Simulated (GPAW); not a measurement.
A calculation with GPAW 26.7.0 of CdPd (ASE script, structure typed inline):

File run.py:

```python
from ase import Atoms
from ase.dft.bandgap import bandgap
from ase.io import write
from ase.units import GPa
from gpaw import GPAW, PW

atoms = Atoms(['Cd', 'Pd'],
              cell=[[3.0276, 0.0, 0.0],
                    [0.0, 3.0276, 0.0],
                    [0.0, 0.0, 3.631]],
              scaled_positions=[[0.0, 0.0, 0.0],
                                [0.5, 0.5, 0.5]],
              pbc=True)

calc = GPAW(mode=PW(600),
            xc='PBE',
            kpts={'size': (9, 9, 7), 'gamma': True},
            occupations={'name': 'fermi-dirac', 'width': 0.05},
            nbands=25,
            convergence={'density': 1e-05, 'energy': 1e-05},
            maxiter=150,
            txt='gpaw.txt')
atoms.calc = calc
energy = atoms.get_potential_energy()
forces = atoms.get_forces()
stress = atoms.get_stress()
calc.write('gs.gpw')
write('result.traj', atoms)
print(f'Energy: {energy:.6f} eV')
print('Forces (eV/A):')
print(forces.round(4))
print('Stress (GPa):', (stress / GPa).round(3))
print('Fermi level:', round(calc.get_fermi_level(), 4), 'eV')
print(f'Gap: {bandgap(calc)[0]:.4f} eV, direct: {bandgap(calc, direct=True)[0]:.4f} eV')
```

Potentials or basis: GPAW PAW data sets (gpaw-data 1.2.1), pw.

Run with:

```console
$ OMP_NUM_THREADS=1 python run.py
```

Problem. Write the same calculation in another form: native input, structure from a POSCAR.

Solution. As run:

Contents of run.py:

```python
from ase.io import read
from gpaw import PW
from gpaw.dft import DFT

atoms = read('POSCAR')

dft = DFT(atoms,
          mode=PW(600),
          xc='PBE',
          kpts={'size': (9, 9, 7), 'gamma': True},
          occupations={'name': 'fermi-dirac', 'width': 0.05},
          nbands=25,
          convergence={'density': 1e-05, 'energy': 1e-05},
          maxiter=150,
          txt='gpaw.txt')
print(f'Energy: {dft.calculate_energy():.6f} eV')
print('Forces (eV/A):')
print(dft.calculate_forces().round(4))
print('Stress (eV/A^3):', dft.calculate_stress().round(6))
dft.write_gpw_file('gs.gpw')
```

POSCAR

```
CdPd
1.0
    3.0276000000      0.0000000000      0.0000000000
    0.0000000000      3.0276000000      0.0000000000
    0.0000000000      0.0000000000      3.6310000000
Cd Pd
1 1
Direct
    0.0000000000      0.0000000000      0.0000000000
    0.5000000000      0.5000000000      0.5000000000
```

Potentials or basis: GPAW PAW data sets (gpaw-data 1.2.1), pw.

Run with:

```bash
$ OMP_NUM_THREADS=1 python run.py
```

Both were run:

|  | ASE script, structure typed inline | native input, structure from a POSCAR |
| --- | --- | --- |
| Pressure | 5.8 GPa | 5.8 GPa |
| Band gap on the k mesh | none (metal or under the smearing width) | none (metal or under the smearing width) |

Keys that steer only the numerical path or the files written may differ.

Run times: two timed runs behind this (PBE single point; inputs of 2 atoms) took 33 s of wall time each, on one thread of Arm Neoverse V1. The hosts were shared with other jobs.
